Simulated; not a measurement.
**RuRh: the effect of functional**

Crystal: RuRh.

```
Rh Ru
1.0
     2.69123    0.00000    0.00000
    -1.34562    2.33067    0.00000
     0.00000    0.00000    4.26952
Rh Ru
1 1
Direct
  0.66667 0.33333 0.00000
  0.00000 0.00000 0.50000
```

The cell comes from a database or a generator and needn't be the stable form of this composition.

The cell isn't the ideal one: volume scaled by 0.98.

Alike in all runs:

| Item | Value |
| --- | --- |
| Program | unnamed code |
| Task | single point |
| Potentials or basis | built-in PAW |
| k mesh | 11 × 11 × 6 |
| Occupations | fermi-dirac, width 0.05 eV |
| Spin | no spin polarisation |

```tsv
functional	cutoff	pressure (GPa)
LDA	420 eV (not typed: the program's choice for these potentials)	-5.9
PBEsol	420 eV (not typed: the program's choice for these potentials)	?
r2SCAN	500 eV (not typed: the program's choice for these potentials)	4.9
```

Problem. What does the run with functional PBEsol give?

Solution. Pressure 0.4 GPa.

Caveats: the PAW data sets come from PBE, with cores solved anew for the run's functional, which leaves a small shift of forces and pressure.

Runs at the PBE level aren't shown here.

Wall times with 2 atoms in the input: LDA single point, 3.9 s; PBEsol single point, 4.4 s; r2SCAN single point, 6.5 s. They ran on one thread of Intel Xeon at 2.3 GHz. Each time covers all that its run computed. The hosts were shared with other jobs. The program was a development build.
